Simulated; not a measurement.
**ZrNH+ (quartet): trial inputs and their diagnosis at a displaced geometry (v2)**

3 inputs are run for ZrNH+ (quartet) as typed; the log has to tell whether the result can be used and what must change.

Computed with an electronic-structure code, Gaussian basis. Level: the settings change from run to run.

26 further runs of the same task are left out: 8 for a known fault of the program, 8 that didn't finish, 10 set aside as unsound or not needed. Runs told in other sessions of the task aren't counted.

## 1. What is computed

The geometry is a PBE0/def2-TZVP stationary point (not a proven minimum) with its atoms shifted at random (size 0.100 Å). No spin-orbit coupling is included. Elements past krypton take def2 core potentials.

3 atoms, charge 1, spin multiplicity 4.

Atoms are counted from 1 here; the program's logs count them from 0.

Bond lengths: Zr1–N2 1.925 Å, N2–H3 1.031 Å. Angles: Zr1–N2–H3 170.6°.

## 2. Attempt 1

Contents of in.yaml:

```yaml
crystal:
  periodic: [false, false, false]
  atoms:
    - {symbol: Zr, position_ang: [0.084376, 0.005225, 1.621336]}
    - {symbol: N, position_ang: [-0.080498, 0.013599, -0.296896]}
    - {symbol: H, position_ang: [-0.003878, -0.018825, -1.324440]}
basis:
  gaussian: {orbitals: def2-SVP}
total_charge: 1
magnetization: {spin_polarized: false, initial_magnetization: 7}
correlation: {method: ccsd, electrons: outside_noble_gas}
```

Command:

```sh
> dft run in.yaml --threads 1 --pin off --events-out ev --progress --plain --max-ram 2393MiB
```

Log:

```text
Functional definition: HF
  name "HF"
  cite "Fock, Z. Phys. 61, 126 (1930) doi:10.1007/BF01340294"
  parent pbe
  exchange = exact_x
  correlation = 0
525 factors; integrals over basis functions are off by at most 9.0e-4 eV
mean field evaluation 1: about -2737.5806 eV, gradient 2.1e1 eV
mean field evaluation 2: about -2737.6005 eV, gradient 2.1e1 eV
mean field evaluation 4: about -2739.4873 eV, gradient 9.9e0 eV
mean field evaluation 8: about -2740.2709 eV, gradient 5.2e-1 eV
mean field evaluation 16: about -2740.2766 eV, gradient 2.8e-2 eV
mean field evaluation 32: about -2740.6860 eV, gradient 3.2e-6 eV
mean field evaluation 64: about -2740.2766 eV, gradient 1.2e-3 eV
mean field evaluation 96: about -2740.6858 eV, gradient 7.9e-1 eV
mean field evaluation 128: about -2740.6859 eV, gradient 3.1e-6 eV
mean field evaluation 160: about -2737.2229 eV, gradient 1.4e1 eV
mean field evaluation 192: about -2740.6859 eV, gradient 2.0e-2 eV
mean field evaluation 224: about -2740.6860 eV, gradient 4.9e-5 eV
mean field evaluation 256: about -2740.4250 eV, gradient 3.2e0 eV
mean field evaluation 288: about -2739.7586 eV, gradient 2.6e-6 eV
mean field evaluation 320: about -2740.0810 eV, gradient 1.7e0 eV
mean field evaluation 352: about -2740.6859 eV, gradient 9.3e-4 eV
mean field evaluation 384: about -2740.2307 eV, gradient 5.6e-2 eV
mean field evaluation 416: about -2739.5329 eV, gradient 8.5e-1 eV
mean field evaluation 448: about -2739.5315 eV, gradient 1.3e0 eV
mean field evaluation 480: about -2739.1198 eV, gradient 4.1e0 eV
mean field evaluation 512: about -2739.0855 eV, gradient 4.1e-1 eV
mean field evaluation 544: about -2739.0887 eV, gradient 3.3e-1 eV
mean field evaluation 576: about -2738.4432 eV, gradient 1.3e-2 eV
mean field evaluation 608: about -2738.4378 eV, gradient 1.5e-2 eV
mean field evaluation 640: about -2738.4588 eV, gradient 2.2e-3 eV
mean field evaluation 672: about -2738.4271 eV, gradient 6.3e-3 eV
mean field evaluation 704: about -2738.9631 eV, gradient 6.5e0 eV
mean field evaluation 736: about -2739.3976 eV, gradient 3.0e0 eV
mean field evaluation 768: about -2737.5768 eV, gradient 4.0e-2 eV
mean field evaluation 800: about -2737.6480 eV, gradient 7.9e-1 eV
mean field evaluation 832: about -2740.6856 eV, gradient 6.6e-2 eV
mean field evaluation 864: about -2740.6860 eV, gradient 4.2e-3 eV
mean field evaluation 896: about -2739.8010 eV, gradient 7.9e-1 eV
mean field evaluation 928: about -2739.8170 eV, gradient 2.5e0 eV
mean field evaluation 960: about -2740.0382 eV, gradient 1.8e0 eV
mean field evaluation 992: about -2739.7916 eV, gradient 2.3e0 eV
mean field evaluation 1024: about -2739.7176 eV, gradient 1.7e0 eV
mean field evaluation 1056: about -2739.9633 eV, gradient 2.9e-1 eV
mean field evaluation 1088: about -2739.7085 eV, gradient 2.2e-1 eV
mean field evaluation 1120: about -2739.7033 eV, gradient 5.7e-1 eV
mean field evaluation 1152: about -2738.4017 eV, gradient 1.4e-1 eV
mean field -2740.68601151 eV, -100.7183532193 hartree, gradient 2.5e-6 eV, S^2 15.750000; 34 other end points of the search recorded, 0 dependent functions left out
mean field evaluation 1184: about -2740.6330 eV, gradient 5.0e0 eV
mean field evaluation 1216: about -2740.7677 eV, gradient 8.1e-1 eV
mean field evaluation 1248: about -2740.8735 eV, gradient 2.5e-4 eV
mean field evaluation 1280: about -2740.8735 eV, gradient 3.0e-4 eV
mean field evaluation 1312: about -2740.8735 eV, gradient 1.2e-3 eV
determinant -2740.68601151 eV, -100.7183532193 hartree, with singles and doubles -2743.95477727 eV, -100.8384781452 hartree
determinant -2740.68588125 eV, -100.7183484322 hartree, with singles and doubles -2743.95449763 eV, -100.8384678686 hartree
determinant -2740.27656722 eV, -100.7033064191 hartree, with singles and doubles -2743.64934987 eV, -100.8272538955 hartree
determinant -2740.23052640 eV, -100.7016144503 hartree, with singles and doubles -2743.57500316 eV, -100.8245217042 hartree
determinant -2739.81733492 eV, -100.6864299435 hartree, with singles and doubles -2743.40973650 eV, -100.8184482663 hartree
determinant -2739.75864498 eV, -100.6842731278 hartree, with singles and doubles -2743.32560943 eV, -100.8153566537 hartree
determinant -2739.60525676 eV, -100.6786362150 hartree, with singles and doubles -2743.23935584 eV, -100.8121868927 hartree
determinant -2739.20341315 eV, -100.6638687346 hartree, with singles and doubles -2742.85563584 eV, -100.7980854428 hartree
determinant -2738.45879394 eV, -100.6365044831 hartree, with singles and doubles -2741.51512107 eV, -100.7488224337 hartree
determinant -2738.44318077 eV, -100.6359307097 hartree, with singles and doubles -2741.53721832 eV, -100.7496344926 hartree
determinant -2738.43775425 eV, -100.6357312889 hartree, with singles and doubles -2741.64360662 eV, -100.7535441904 hartree
determinant -2738.42711225 eV, -100.6353402025 hartree, with singles and doubles -2741.50409224 eV, -100.7484171317 hartree
determinant -2738.36613428 eV, -100.6330993034 hartree, with singles and doubles -2741.44097074 eV, -100.7460974591 hartree
determinant -2738.36219801 eV, -100.6329546485 hartree, with singles and doubles -2741.45786291 eV, -100.7467182351 hartree
determinant -2737.57586287 eV, -100.6040573648 hartree, with singles and doubles -2740.67447109 eV, -100.7179291166 hartree
determinant -2737.57146591 eV, -100.6038957797 hartree, with singles and doubles -2740.66333402 eV, -100.7175198370 hartree
determinant -2737.55838912 eV, -100.6034152163 hartree, with singles and doubles -2740.64242357 eV, -100.7167513922 hartree
determinant -2737.55712744 eV, -100.6033688506 hartree, with singles and doubles -2740.63365114 eV, -100.7164290112 hartree
determinant -2740.68601151 eV, -100.7183532193 hartree, with singles and doubles -2743.95673680 eV, -100.8385501569 hartree
determinant -2740.68588125 eV, -100.7183484322 hartree, with singles and doubles -2743.95637395 eV, -100.8385368224 hartree
determinant -2740.27656722 eV, -100.7033064191 hartree, with singles and doubles -2743.65910556 eV, -100.8276124103 hartree
determinant -2740.23052640 eV, -100.7016144503 hartree, with singles and doubles -2743.57784335 eV, -100.8246260794 hartree
determinant -2739.81733492 eV, -100.6864299435 hartree, with singles and doubles -2743.39360422 eV, -100.8178554161 hartree
5 core orbitals not correlated: weight in the atoms' cores, before any rotation towards them, 0.645 or more for the frozen orbitals, at most 0.320 for the correlated occupied ones
reference -2740.68601151 eV, -100.7183532193 hartree; 8, 1 occupied and 37, 44 virtual orbitals, 525 factors
second order -2.60023902 eV of doubles, -0.04938845 eV of singles
cycle   1  -3.27072603 eV  change   -7.4e-7 eV  update   3.4e-6
Total energy: -2743.95673754 eV, -100.8385501840 hartree
```

It took 27 s on 1 thread of Arm Neoverse V2, shared host.

What is wrong: The run converged, which proves nothing about the input. Far too many unpaired electrons are asked for. Its energy belongs to the state of multiplicity 8, not to the quartet that was meant. Cure: set initial_magnetization to that of the wanted state.

## 3. Attempt 2

Contents of in.yaml:

```yaml
crystal:
  periodic: [false, false, false]
  atoms:
    - {symbol: Zr, position_ang: [0.084376, 0.005225, 1.621336]}
    - {symbol: N, position_ang: [-0.080498, 0.013599, -0.296896]}
    - {symbol: H, position_ang: [-0.003878, -0.018825, -1.324440]}
basis:
  gaussian: {orbitals: def2-SVP}
total_charge: 1
magnetization: {spin_polarized: false, initial_magnetization: 3}
correlation: {method: mp2, electrons: all}
frozen_core: true
```

The command is unchanged.

Log:

```text
Error: YAML parse error: error: line 12 column 1: unknown field `frozen_core`, expected one of crystal, accuracy, basis, kpoints, hamiltonian, magnetization, projection, total_charge, correlation, batch, efield, external_charges, scf, relax, neb, saddle, md, ramp, phonons, dielectric, real_time, elastic, magnetic_configurations, gw, evaluate, workflow, output, checkpoint, execution
  --> <input>:12:1
   |
10 | magnetization: {spin_polarized: false, initial_magnetization: 3}
11 | correlation: {method: mp2, electrons: all}
12 | frozen_core: true
   | ^ unknown field `frozen_core`, expected one of crystal, accuracy, basis, kpoints, hamiltonian, magnetization, projection, total_charge, correlation, batch, efield, external_charges, scf, relax, neb, saddle, md, ramp, phonons, dielectric, real_time, elastic, magnetic_configurations, gw, evaluate, workflow, output, checkpoint, execution
```

Run time: 0.03 s. Hardware: 1 thread of Arm Neoverse V2, shared host.

What is wrong: The run was refused. The input holds a key that the program doesn't read here. Fix: remove it or spell it as the reference does.

## 4. Attempt 3

Contents of in.yaml:

```yaml
crystal:
  periodic: [false, false, false]
  atoms:
    - {symbol: Zr, position_ang: [0.084376, 0.005225, 1.621336]}
    - {symbol: N, position_ang: [-0.080498, 0.013599, -0.296896]}
    - {symbol: H, position_ang: [-0.003878, -0.018825, -1.324440]}
basis:
  gaussian: {orbitals: def2-SVP, point_charges: [{charge: -1.00, position_ang: [3.626, 0.122, 0.294]}]}
total_charge: 1
magnetization: {spin_polarized: false, initial_magnetization: 4}
hamiltonian: {xc: {name: B3LYP}, pseudopotentials: {relativity: scalar}}
correlation: {method: ccsd, electrons: outside_noble_gas, diis_vectors: 12}
accuracy: high
output: {forces: true}
```

Launched as before.

Log:

```text
Error: a molecule whose nuclei and cores have a total charge of 20 cannot have a net charge of 1 together with 4 unpaired electrons
```

Run time: 0.03 s. Hardware: 1 thread of Arm Neoverse V2, shared host.

What is wrong: The run was refused. The number of unpaired electrons doesn't fit the electron count. To mend it, make charge and initial_magnetization agree.

## 5. Summary

| attempt | level | ended | cause | time |
| --- | --- | --- | --- | --- |
| 1 | CCSD on ROHF/def2-SVP | converged | far too many unpaired electrons are asked for | 27 s |
| 2 | MP2 on ROHF/def2-SVP | refused | the input holds a key that the program doesn't read here | 0.03 s |
| 3 | CCSD/def2-SVP | refused | the number of unpaired electrons doesn't fit the electron count | 0.03 s |

1 converged, 2 refused. The input that converges on a wrong geometry or spin is the dangerous one: no error points at it, so geometry and ⟨S²⟩ have to be checked.
